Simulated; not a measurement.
# NaTa4F: from a guess to a relaxed structure, part 2 of 3

The task: take a trial cell of NaTa4F to zero force and stress.

DFT PBE, scalar-relativistic, plane waves, PAW. The steps go on from the part before.

## (4) A loose first relaxation

Input file input.yaml:

```yaml
crystal:
  lattice:
    - [0.0, 3.54361444, 3.54361444]
    - [3.54361444, 0.0, 3.54361444]
    - [3.54361444, 3.54361444, 0.0]
  atoms:
    - { symbol: Na, position: [0.0, 0.0, 0.0] }
    - { symbol: Ta, position: [0.87355214, 0.37548262, 0.37548262] }
    - { symbol: Ta, position: [0.37548262, 0.37548262, 0.37548262] }
    - { symbol: Ta, position: [0.37548262, 0.87355214, 0.37548262] }
    - { symbol: Ta, position: [0.37548262, 0.37548262, 0.87355214] }
    - { symbol: F, position: [0.75, 0.75, 0.75] }
basis:
  ecutwfc: 420
kpoints:
  mp_grid: { grid: [4, 4, 4] }
hamiltonian:
  xc: pbe
scf:
  occupations: { method: gaussian, width: 0.1 }
  lower_state_search: "off"
output:
  forces: true
  stress: true
  eigenvalues: true
relax:
  adjacent_minimum: "off"
  f_tol: 0.04
  max_steps: 70
  cell: { stress_tol: 0.4 }
```

The run is started by

```console
> dft run input.yaml --threads 1 --pin off --max-ram 2560MiB --backend cpu --events-out ev --progress --plain --runs-dir out
```

What it wrote:

```text
Warning: RAYON_NUM_THREADS=1 ignored (pool sized by the plan → 1); use --threads N
Engine: dft, aarch64-unknown-linux-gnu
Pseudopotentials: kind: paw
Pseudopotential: Na, paw, valence charge 9, recommended cutoff 420 eV (normal), Na.paw
Pseudopotential: Ta, paw, valence charge 13, recommended cutoff 420 eV (normal), Ta.paw
Pseudopotential: F, paw, valence charge 7, recommended cutoff 420 eV (normal), F.paw
Functional definition: PBE
  parameter kappa = 0.804
  parameter beta = 0.06672455060314922
  exchange = pbe_x(kappa = kappa, mu = beta*pi^2/3)
  correlation = pbe_c(beta = beta)
Crystal: 6 atoms, lattice volume = 88.996 Å³
Basis set: ecut = 420 eV, 1807 PW (Γ), exchange–correlation on 72×72×72 points (8 copies of the dense FFT grid, shifted against one another)
Bands: 41, of which v1, the nominal top of the filled ones, is band 34 counted from 1 (33 counted from 0)
Symmetry: 24 space group operations
Space group: F-43m (ITA 216), of the structure as read, at distance tolerance 4.5e-5 Å
k-points: 8 of 64 (time reversal used)
Non-local potential: Na, projectors of the file, l = 0: 3, l = 1: 2, l = 2: 1
Non-local potential: Ta, projectors of the file, l = 0: 3, l = 1: 2, l = 2: 2, l = 3: 1
Non-local potential: F, projectors of the file, l = 0: 2, l = 1: 2, l = 2: 1
PAW form: soft (Blöchl's): semilocal exchange-correlation on the pseudo side does not see the compensation charge
PAW one-centre angular grid: Na, 110 points (default); XC on 64 Gauss nodes
PAW one-centre angular grid: Ta, 590 points (default); XC on 64 Gauss nodes
PAW one-centre angular grid: F, 110 points (default); XC on 64 Gauss nodes
Initial density: superposition of atomic densities (neutral atoms: chi_scale 0, normalization atom), corrected by the library's trained network
Initial wavefunctions: pseudopotential atomic-orbital guess
Functional: x = pbe(κ = 0.804, μ = 0.2195149727645171), c = pbe(β = 0.06672455060314922)
SCF iter   1: F=—  HF=-42010.892602 eV  |F-HF|=—  |Δ(HF+E_count)|=         —  Δρ=1.51e-2  dr2=1.82e-1  ethr=1.77e-3  ⟨swp⟩=6.0  Hψ=1309  notcnv=0
preconditioner: auto → Kerker (q_TF=auto, 2.609 Å⁻¹)  [metal: Δε(μ)=0.073 eV  Ē_g=4.867 eV  σ=0.100 eV  W_gap=0.39  n_scr=26 (ndim 8)  ℏωp=20.1 eV  f_vac=0.000  D(μ)=1.87/eV (n_scr^D=14)]
SCF iter   2: F=—  HF=-42010.871148 eV  |F-HF|=—  |Δ(HF+E_count)|=   2.15e-2  Δρ=6.07e-3  dr2=3.88e-2  ethr=2.67e-4  ⟨swp⟩=1.9  Hψ=485  notcnv=0  defer=2
SCF iter   3: F=—  HF=-42010.866030 eV  |F-HF|=—  |Δ(HF+E_count)|=   5.12e-3  Δρ=1.51e-3  dr2=3.49e-3  ethr=5.70e-5  ⟨swp⟩=2.0  Hψ=380  notcnv=0  defer=2
SCF iter   4: F=—  HF=-42010.865269 eV  |F-HF|=—  |Δ(HF+E_count)|=   7.61e-4  Δρ=3.43e-4  dr2=1.45e-4  ethr=5.14e-6  ⟨swp⟩=2.0  Hψ=403  notcnv=0  defer=2
SCF iter   5: F=—  HF=-42010.865253 eV  |F-HF|=—  |Δ(HF+E_count)|=   1.58e-5  Δρ=1.17e-4  dr2=1.07e-5  ethr=2.13e-7  ⟨swp⟩=2.0  Hψ=555  notcnv=0  defer=2
SCF iter   6: F=—  HF=-42010.865255 eV  |F-HF|=—  |Δ(HF+E_count)|=   1.84e-6  Δρ=3.68e-5  dr2=1.56e-6  ethr=1.58e-8  ⟨swp⟩=2.0  Hψ=512  notcnv=0  defer=2
SCF iter   7: F=—  HF=-42010.865255 eV  |F-HF|=—  |Δ(HF+E_count)|=   6.04e-8  Δρ=8.69e-6  dr2=1.08e-7  ethr=2.30e-9  ⟨swp⟩=2.0  Hψ=557  notcnv=0  defer=2
SCF iter   8: F=-42010.865255 eV  HF=-42010.865255 eV  |F-HF|=4.85e-9  |Δ(HF+E_count)|=   6.78e-9  Δρ=2.70e-6  dr2=1.07e-8  ethr=1.47e-10  ⟨swp⟩=8.8  Hψ=1212  notcnv=0
SCF 1 converged in 8 iterations: F = -42010.865255 eV  dr2 = 1.07e-8
relax step   1: F+E_penalty+E_count = -42010.86525506 eV  Δ(F+E_penalty+E_count) = +0.000e0 eV  max|allowed force component| = 8.812e-1 eV/Å  Δτ_max = 0.0000 Å  P = +56.379 GPa  Ω = 88.996 Å³  (8 SCF iters, dr2 threshold 1.00e-7 eV, accepted)
Crystal: 6 atoms, lattice volume = 102.663 Å³
Basis set: ecut = 420 eV, 1989 PW (Γ), exchange–correlation on 72×72×72 points (8 copies of the dense FFT grid, shifted against one another)
Initial density: handed on by an earlier stage of this run
Initial wavefunctions: those handed on with the density
SCF iter   1: F=—  HF=-42015.147568 eV  |F-HF|=—  |Δ(HF+E_count)|=         —  Δρ=4.49e-2  dr2=3.62e0  ethr=3.10e-3  ⟨swp⟩=9.4  Hψ=1410  notcnv=0
preconditioner: auto → Resta (q_TF=auto, 2.547 Å⁻¹)  ε∞=16.5  [insulator: Δε(μ)=0.119 eV  Ē_g=4.739 eV  σ=0.100 eV  W_gap=0.58  n_scr=26 (ndim 8)  ℏωp=18.7 eV  f_vac=0.000  D(μ)=1.56/eV (n_scr^D=8)  ε∞_Penn≈16.5]
SCF iter   2: F=—  HF=-42014.425252 eV  |F-HF|=—  |Δ(HF+E_count)|=   7.22e-1  Δρ=2.34e-2  dr2=4.91e-1  ethr=3.10e-3  ⟨swp⟩=2.8  Hψ=584  notcnv=0  defer=7
preconditioner: auto → Kerker (q_TF=auto, 2.547 Å⁻¹)  [metal: Δε(μ)=0.045 eV  Ē_g=4.360 eV  σ=0.100 eV  W_gap=0.25  n_scr=26 (ndim 8)  ℏωp=18.7 eV  f_vac=0.000  D(μ)=1.95/eV (n_scr^D=14)]
SCF iter   3: F=—  HF=-42014.318038 eV  |F-HF|=—  |Δ(HF+E_count)|=   1.07e-1  Δρ=1.02e-2  dr2=2.52e-1  ethr=7.21e-4  ⟨swp⟩=2.0  Hψ=567  notcnv=0  defer=9
SCF iter   4: F=—  HF=-42014.232702 eV  |F-HF|=—  |Δ(HF+E_count)|=   8.53e-2  Δρ=5.23e-3  dr2=2.41e-2  ethr=3.71e-4  ⟨swp⟩=2.6  Hψ=472  notcnv=0  defer=9
SCF iter   5: F=—  HF=-42014.234019 eV  |F-HF|=—  |Δ(HF+E_count)|=   1.32e-3  Δρ=3.33e-3  dr2=1.46e-2  ethr=3.54e-5  ⟨swp⟩=2.0  Hψ=536  notcnv=0  defer=10
SCF iter   6: F=—  HF=-42014.231998 eV  |F-HF|=—  |Δ(HF+E_count)|=   2.02e-3  Δρ=1.35e-3  dr2=2.39e-3  ethr=2.14e-5  ⟨swp⟩=1.6  Hψ=347  notcnv=0  defer=10
SCF iter   7: F=—  HF=-42014.231597 eV  |F-HF|=—  |Δ(HF+E_count)|=   4.00e-4  Δρ=3.65e-4  dr2=1.62e-4  ethr=3.52e-6  ⟨swp⟩=1.9  Hψ=364  notcnv=0  defer=10
SCF iter   8: F=—  HF=-42014.231586 eV  |F-HF|=—  |Δ(HF+E_count)|=   1.13e-5  Δρ=5.37e-5  dr2=3.82e-6  ethr=2.38e-7  ⟨swp⟩=2.0  Hψ=390  notcnv=0  defer=10
SCF iter   9: F=-42014.231586 eV  HF=-42014.231586 eV  |F-HF|=7.70e-8  |Δ(HF+E_count)|=   5.60e-7  Δρ=7.55e-6  dr2=1.13e-7  ethr=8.82e-10  ⟨swp⟩=10.9  Hψ=1387  notcnv=0
SCF 2 converged in 9 iterations: F = -42014.231586 eV  dr2 = 1.13e-7
relax step   2: F+E_penalty+E_count = -42014.23158556 eV  Δ(F+E_penalty+E_count) = -3.366e0 eV  max|allowed force component| = 2.788e-1 eV/Å  Δτ_max = 0.0205 Å  P = +24.093 GPa  Ω = 102.663 Å³  energy of the carried Pulay correction = -1.605e-2 eV  (9 SCF iters, dr2 threshold 6.00e-7 eV, accepted)
Crystal: 6 atoms, lattice volume = 115.793 Å³
Basis set: ecut = 420 eV, 2229 PW (Γ), exchange–correlation on 72×72×72 points (8 copies of the dense FFT grid, shifted against one another)
SCF iter   1: F=—  HF=-42016.032805 eV  |F-HF|=—  |Δ(HF+E_count)|=         —  Δρ=3.61e-2  dr2=2.63e0  ethr=3.10e-3  ⟨swp⟩=8.6  Hψ=1238  notcnv=0
preconditioner: auto → Kerker (q_TF=auto, 2.497 Å⁻¹)  [metal: Δε(μ)=0.039 eV  Ē_g=4.184 eV  σ=0.100 eV  W_gap=0.21  n_scr=26 (ndim 8)  ℏωp=17.6 eV  f_vac=0.000  D(μ)=3.18/eV (n_scr^D=14)]
SCF iter   2: F=—  HF=-42015.556885 eV  |F-HF|=—  |Δ(HF+E_count)|=   4.76e-1  Δρ=1.80e-2  dr2=3.76e-1  ethr=3.10e-3  ⟨swp⟩=2.1  Hψ=548  notcnv=0  defer=6
SCF iter   3: F=—  HF=-42015.474167 eV  |F-HF|=—  |Δ(HF+E_count)|=   8.27e-2  Δρ=8.10e-3  dr2=1.93e-1  ethr=5.52e-4  ⟨swp⟩=2.0  Hψ=520  notcnv=0  defer=9
SCF iter   4: F=—  HF=-42015.408757 eV  |F-HF|=—  |Δ(HF+E_count)|=   6.54e-2  Δρ=4.00e-3  dr2=1.58e-2  ethr=2.83e-4  ⟨swp⟩=2.0  Hψ=461  notcnv=0  defer=9
SCF iter   5: F=—  HF=-42015.410313 eV  |F-HF|=—  |Δ(HF+E_count)|=   1.56e-3  Δρ=2.77e-3  dr2=1.15e-2  ethr=2.32e-5  ⟨swp⟩=2.0  Hψ=495  notcnv=0  defer=9
SCF iter   6: F=—  HF=-42015.408702 eV  |F-HF|=—  |Δ(HF+E_count)|=   1.61e-3  Δρ=8.10e-4  dr2=1.01e-3  ethr=1.70e-5  ⟨swp⟩=1.9  Hψ=351  notcnv=0  defer=9
SCF iter   7: F=—  HF=-42015.408527 eV  |F-HF|=—  |Δ(HF+E_count)|=   1.75e-4  Δρ=1.77e-4  dr2=3.85e-5  ethr=1.49e-6  ⟨swp⟩=2.0  Hψ=356  notcnv=0  defer=9
SCF iter   8: F=—  HF=-42015.408556 eV  |F-HF|=—  |Δ(HF+E_count)|=   2.92e-5  Δρ=2.99e-5  dr2=1.38e-6  ethr=5.67e-8  ⟨swp⟩=2.0  Hψ=479  notcnv=0  defer=9
SCF iter   9: F=-42015.408555 eV  HF=-42015.408555 eV  |F-HF|=4.83e-7  |Δ(HF+E_count)|=   5.34e-7  Δρ=2.28e-5  dr2=5.54e-7  ethr=8.82e-10  ⟨swp⟩=10.4  Hψ=1413  notcnv=0
SCF 3 converged in 9 iterations: F = -42015.408555 eV  dr2 = 5.54e-7
relax step   3: F+E_penalty+E_count = -42015.40855478 eV  Δ(F+E_penalty+E_count) = -1.177e0 eV  max|allowed force component| = 1.027e-1 eV/Å  Δτ_max = 0.0142 Å  P = +5.995 GPa  Ω = 115.793 Å³  energy of the carried Pulay correction = -2.947e-2 eV  (9 SCF iters, dr2 threshold 6.00e-7 eV, accepted)
[... 12 lines left out ...]
relax step   4: F+E_penalty+E_count = -42015.51620562 eV  Δ(F+E_penalty+E_count) = -1.077e-1 eV  max|allowed force component| = 6.963e-2 eV/Å  Δτ_max = 0.0061 Å  P = +0.898 GPa  Ω = 120.944 Å³  energy of the carried Pulay correction = -3.428e-2 eV  (7 SCF iters, dr2 threshold 6.00e-7 eV, accepted)
[... 10 lines left out ...]
relax step   5: F+E_penalty+E_count = -42015.51930032 eV  Δ(F+E_penalty+E_count) = -3.095e-3 eV  max|allowed force component| = 4.518e-2 eV/Å  Δτ_max = 0.0026 Å  P = -0.009 GPa  Ω = 121.985 Å³  energy of the carried Pulay correction = -3.523e-2 eV  (6 SCF iters, dr2 threshold 6.00e-7 eV, accepted)
[... 11 lines left out ...]
relax step   6: F+E_penalty+E_count = -42015.51978312 eV  Δ(F+E_penalty+E_count) = -4.828e-4 eV  max|allowed force component| = 2.650e-3 eV/Å  Δτ_max = 0.0033 Å  P = +0.005 GPa  Ω = 122.042 Å³  energy of the carried Pulay correction = -3.528e-2 eV  (6 SCF iters, dr2 threshold 1.28e-7 eV, accepted)
[... 12 lines left out ...]
relax step   7: F+E_penalty+E_count = -42015.70704232 eV  Δ(F+E_penalty+E_count) = -1.873e-1 eV  max|allowed force component| = 1.122e-3 eV/Å  Δτ_max = 0.0000 Å  P = +1.860 GPa  Ω = 122.042 Å³  stress off target by 1.86e0 GPa  SCF on the basis re-selected at this cell (its energy is not comparable with the rows above)  (7 SCF iters)
[... 11 lines left out ...]
relax step   8: F+E_penalty+E_count = -42015.71894553 eV  Δ(F+E_penalty+E_count) = -1.190e-2 eV  max|allowed force component| = 6.597e-4 eV/Å  Δτ_max = 0.0024 Å  P = +0.227 GPa  Ω = 124.198 Å³  energy of the carried Pulay correction = -1.987e-3 eV  (6 SCF iters, dr2 threshold 6.00e-7 eV, accepted)
iter 1 solved again at ethr=2.73e-8 eV; its pass at ethr=3.10e-3 eV (dr2=1.86e-5 eV) is discarded
SCF iter   1: F=—  HF=-42015.720261 eV  |F-HF|=—  |Δ(HF+E_count)|=         —  Δρ=2.70e-4  dr2=3.88e-6  ethr=2.73e-8  ⟨swp⟩=3.5  Hψ=2285  notcnv=0
preconditioner: auto → Kerker (q_TF=auto, 2.468 Å⁻¹)  [metal: Δε(μ)=0.088 eV  Ē_g=3.584 eV  σ=0.100 eV  W_gap=0.45  n_scr=26 (ndim 8)  ℏωp=17.0 eV  f_vac=0.000  D(μ)=4.16/eV (n_scr^D=26)]
SCF iter   2: F=—  HF=-42015.720764 eV  |F-HF|=—  |Δ(HF+E_count)|=   5.04e-4  Δρ=1.35e-4  dr2=9.79e-7  ethr=5.70e-9  ⟨swp⟩=2.0  Hψ=433  notcnv=0
SCF iter   3: F=—  HF=-42015.720933 eV  |F-HF|=—  |Δ(HF+E_count)|=   1.68e-4  Δρ=1.39e-5  dr2=8.48e-8  ethr=1.44e-9  ⟨swp⟩=2.0  Hψ=440  notcnv=0
SCF iter   4: F=—  HF=-42015.720934 eV  |F-HF|=—  |Δ(HF+E_count)|=   1.38e-6  Δρ=3.12e-6  dr2=1.81e-8  ethr=1.25e-10  ⟨swp⟩=2.0  Hψ=427  notcnv=0
iter 5 did not close the SCF: its close was put off for the readings that it lacked (scf_convergence_deferred on its scf_iter line)
SCF iter   5: F=-42015.720934 eV  HF=-42015.720934 eV  |F-HF|=2.33e-10  |Δ(HF+E_count)|=   3.20e-8  Δρ=5.67e-7  dr2=6.82e-10  ethr=2.66e-11  ⟨swp⟩=2.0  Hψ=464  notcnv=0
SCF iter   6: F=-42015.720934 eV  HF=-42015.720934 eV  |F-HF|=1.02e-10  |Δ(HF+E_count)|=  7.28e-11  Δρ=2.94e-7  dr2=1.40e-10  ethr=1.00e-12  ⟨swp⟩=2.1  Hψ=980  notcnv=0
SCF 9 converged in 6 iterations: F = -42015.720934 eV  dr2 = 1.40e-10
relax step   9: F+E_penalty+E_count = -42015.72093411 eV  Δ(F+E_penalty+E_count) = -1.989e-3 eV  max|allowed force component| = 6.637e-4 eV/Å  Δτ_max = 0.0000 Å  P = +0.233 GPa  Ω = 124.198 Å³  stress off target by 2.33e-1 GPa  SCF on the basis re-selected at this cell (its energy is not comparable with the rows above)  (6 SCF iters)
basis re-selected at this cell: Δ(F+E_penalty+E_count) = -1.989e-3 eV, ΔP = +0.007 GPa vs the last step (what re-selecting the basis moved, of the pressure what is left beyond the Pulay correction that the steps carried, after the strain that the cell walked since its last selection, with what the two solves' SCF thresholds leave and, on support functions, any second-order correction that the steps lacked; it is no measure of the basis error at this ecutwfc). This SCF's stress stands 2.33e-1 GPa from its target on what of the cell is left free (relax.cell.stress_tol is 4.00e-1 GPa) and its largest allowed force component is 6.64e-4 eV/Å (relax.f_tol is 4.00e-2 eV/Å): within both
SCF converged after 6 iterations
Free energy (F): -42015.720934 eV
Harris-Foulkes:  -42015.720934 eV  (|F-HF|=1.02e-10)
Internal energy: -42015.700152 eV  (E = F + TS)
E sigma→0 (E₀):  -42015.710543 eV
Entropy (-TS):   -0.020782 eV (-3.464 meV/atom)
Fermi energy:    11.132154 eV
--- Per-component energies (eV) ---
  E_band       = -937.805256
  E_kinetic    = 1780.734172
  E_local      = -5018.579132  (includes V_loc(G=0)·N_el)
  E_nonlocal   = 252.214287
  E_hartree    = 1780.216588
  E_xc         = -985.231718
  E_vxc        = -958.751679  (∫ρ·V_xc dr)
  E_paw        = -34048.119213  (= ΣΔE_a)
  E_vpaw       = -553.858729  (= ΣTr[D̂ρ^β])
  E_aug_tail   = 0.002594  (compensation charges beyond the density's cutoff)
  E_ewald      = -5776.937730
  E_smearing   = -0.020782  (= −TS)
  E_closure    = -0.000000  (closes the sum)
  Σ components = -42015.720934   (vs F -42015.720934, Δ=0.00e0)
--- Forces (eV/Å), atoms counted from 1 ---
  atom   1  Na     0.00000000     0.00000000     0.00000000
  atom   2  Ta    -0.00066368     0.00066368     0.00066368
  atom   3  Ta    -0.00066368    -0.00066368    -0.00066368
  atom   4  Ta     0.00066368    -0.00066368     0.00066368
  atom   5  Ta     0.00066368     0.00066368    -0.00066368
  atom   6  F      0.00000000    -0.00000000    -0.00000000
  max |Σ_I F_I| component: 8.00e-17 eV/Å
--- Stress (GPa, compression-positive) ---
        0.233309       0.000000       0.000000
        0.000000       0.233309       0.000000
        0.000000       0.000000       0.233309
  P = ⅓ Tr σ = 0.2333 GPa (2.333 kbar)
--- Band table (eV; the first three rows and the last of 8) ---
  k-point 0: bands = ["-56.4636", "-56.3252", "-56.3252", "-56.3252", "-39.4955", "-23.8452", "-23.3273", "-23.3273", "-23.3273", "-23.1674", "-23.1674", "-22.6328", "-22.6328", "-22.6328", "-22.2677", "-22.2677", "-22.2677", "-11.4368", "-11.4368", "-11.4368", "-10.6881", "4.6611", "7.2507", "7.2507", "7.2507", "7.6951", "8.2182", "8.2182", "8.2182", "9.8961", "9.8961", "10.1445", "10.1445", "10.1445", "14.2706", "14.2706", "14.2706", "14.3859", "14.5716", "14.5716", "14.5716"]
  k-point 1: bands = ["-56.4511", "-56.3380", "-56.3252", "-56.3252", "-39.4955", "-23.7296", "-23.2810", "-23.2810", "-23.2795", "-23.1279", "-23.1279", "-22.7061", "-22.7061", "-22.6328", "-22.4612", "-22.2898", "-22.2898", "-11.4378", "-11.4367", "-11.4367", "-10.6862", "5.1629", "7.1873", "7.3092", "7.3092", "8.1918", "8.5910", "8.5951", "8.5951", "9.8956", "10.0924", "10.0924", "10.5198", "10.5198", "12.6595", "12.7997", "13.0048", "13.0048", "13.6451", "13.6451", "14.4814"]
  k-point 2: bands = ["-56.4346", "-56.3547", "-56.3252", "-56.3252", "-39.4955", "-23.6148", "-23.2514", "-23.2514", "-23.1203", "-23.0096", "-23.0096", "-22.8458", "-22.8458", "-22.7650", "-22.6327", "-22.3077", "-22.3077", "-11.4386", "-11.4365", "-11.4365", "-10.6843", "5.6982", "7.3688", "7.3688", "7.3895", "8.7396", "8.9775", "8.9775", "9.2981", "9.6568", "10.5271", "10.5271", "11.0248", "11.2808", "11.6871", "11.6871", "11.8737", "11.8737", "12.0485", "12.0485", "14.3952"]
  k-point 7: bands = ["-56.4178", "-56.3717", "-56.3252", "-56.3251", "-39.4955", "-23.4037", "-23.2653", "-23.1980", "-23.1570", "-23.0426", "-23.0115", "-22.8662", "-22.8351", "-22.7338", "-22.7054", "-22.3902", "-22.3855", "-11.4376", "-11.4375", "-11.4368", "-10.6833", "6.7295", "6.9460", "7.2200", "7.9717", "8.2533", "9.2146", "9.6814", "9.9416", "10.0428", "10.0915", "10.6118", "10.6724", "11.0100", "11.1098", "11.4157", "11.6490", "11.9808", "12.3680", "12.6462", "13.3627"]
--- Relaxed structure (7 steps of the walk, 7 accepted, 2 SCFs on fresh bases) ---
  F+E_penalty+E_count = -42015.72093411 eV   max|allowed force component| = 6.637e-4 eV/Å   (the final SCF, on the basis selected at the relaxed cell)
  cell:  # Å, volume = 124.1985 Å³
    - [6.319858219530027e-34, 3.9600021220070047, 3.9600021220070047]
    - [3.9600021220070047, 1.7876864982803634e-33, 3.9600021220070047]
    - [3.9600021220070047, 3.9600021220070047, 8.959934546925278e-34]
  atoms:
    - { symbol: Na, position: [1.5807902691886768e-19, -2.192709083068157e-19, -2.396682021027985e-19] }
    - { symbol: Ta, position: [0.8855610748179457, 0.3714796417273512, 0.37147964172735115] }
    - { symbol: Ta, position: [0.3714796417273512, 0.3714796417273512, 0.3714796417273512] }
    - { symbol: Ta, position: [0.3714796417273512, 0.8855610748179457, 0.37147964172735115] }
    - { symbol: Ta, position: [0.3714796417273512, 0.3714796417273512, 0.8855610748179457] }
    - { symbol: F, position: [0.75, 0.75, 0.75] }
```

It took 27 s on 1 thread of Arm Neoverse V2, shared host; peak memory 0.35 GiB.

Step by step:

```csv
step,E - E(step 1) (eV/cell),largest force component (eV/Å),pressure (GPa),volume (Å³)
1,0.0000,0.8812,56.38,89.00
2,-3.3663,0.2788,24.09,102.66
3,-4.5433,0.1027,6.00,115.79
4,-4.6510,0.0696,0.90,120.94
5,-4.6540,0.0452,-0.01,121.99
6,-4.6545,0.0027,0.01,122.04
7,-4.8418,0.0011,1.86,122.04
8,-4.8537,0.0007,0.23,124.20
9,-4.8557,0.0007,0.23,124.20
```

Step 1 is the start. Steps 7, 9 each repeat the geometry before them on a plane-wave basis chosen anew, so the energy can jump there without any move.

Lengths and angles in the start's conventional setting:

|  | before | after | change |
| --- | --- | --- | --- |
| a (Å) | 7.087 | 7.920 | +11.8 % |
| b (Å) | 7.087 | 7.920 | +11.8 % |
| c (Å) | 7.087 | 7.920 | +11.8 % |
| volume (Å³/atom) | 14.83 | 20.70 | +39.6 % |
| shortest distance (Å) | 2.496 | 2.721 | +9.0 % |
| space group (0.01 Å) | F-43m | F-43m | same |

Forces and stress were held to the start's 24 operations: a distortion of lower symmetry was not tested.

## (5) Spin check on a coarse mesh

Input file input.yaml:

```yaml
crystal:
  lattice:
    - [0.0, 3.960002122, 3.960002122]
    - [3.960002122, 0.0, 3.960002122]
    - [3.960002122, 3.960002122, 0.0]
  atoms:
    - { symbol: Na, position: [0.0, 0.0, 0.0] }
    - { symbol: Ta, position: [0.6285203583, 0.6285203583, 0.1144389252], spin: 1.0 }
    - { symbol: Ta, position: [0.6285203583, 0.1144389252, 0.6285203583], spin: 1.0 }
    - { symbol: Ta, position: [0.1144389252, 0.6285203583, 0.6285203583], spin: 1.0 }
    - { symbol: Ta, position: [0.6285203583, 0.6285203583, 0.6285203583], spin: 1.0 }
    - { symbol: F, position: [0.25, 0.25, 0.25] }
basis:
  ecutwfc: 420
kpoints:
  mp_grid: { grid: [4, 4, 4] }
hamiltonian:
  xc: pbe
scf:
  occupations: { method: gaussian, width: 0.1 }
  lower_state_search: "off"
output:
  forces: true
  stress: true
  eigenvalues: true
  populations: true
magnetization:
  spin_polarized: true
```

The run is started by

```console
> dft run input.yaml --threads 1 --pin off --max-ram 2560MiB --backend cpu --events-out ev --progress --plain --runs-dir out
```

What it wrote (excerpt; [...] marks lines left out):

```text
[...]
SCF converged after 16 iterations
Magnetization: 0.0000 μB (34.0000 up, 34.0000 down)
Absolute magnetization: 0.0000 μB (∫|ρ↑−ρ↓|, with the PAW one-centre terms)
Spin contamination: 0.0000 ħ² per cell (⟨S²⟩ above its minimum at these occupations)
[...]
        0.000000       0.233303      -0.000000
        0.000000      -0.000000       0.233303
  P = ⅓ Tr σ = 0.2333 GPa (2.333 kbar)
--- Band table (eV; the first three rows and the last of 16) ---
[...]
--- Löwdin populations: 6 sites ---
  site symbol       q [e]    m [muB]
     0     Na      8.6036     0.0000
     1     Ta     12.8850     0.0000
     2     Ta     12.8850     0.0000
     3     Ta     12.8850     0.0000
     4     Ta     12.8850     0.0000
     5      F      7.5498     0.0000
  spilling = 0.004509 (of n_electrons = 68.000000)
```

Wall time 13 s (1 thread of Arm Neoverse V2, shared host); peak memory 0.38 GiB.

Site by site:

| atom | Löwdin electrons |
| --- | --- |
| Na1 | 8.60 |
| Ta2 | 12.89 |
| Ta3 | 12.89 |
| Ta4 | 12.89 |
| Ta5 | 12.89 |
| F6 | 7.55 |

The Löwdin counts miss 0.31 of the 68 electrons, which the atomic orbitals do not span, so they are no charges.

The same cell is solved with trial moments on Ta. The largest site moment that stays is 0.00 μB and the cell's total 0.00 μB. The workflow keeps spin only above 0.25 μB on a site, so the next run goes without spin.

(Part 2 of 3 ends here.)
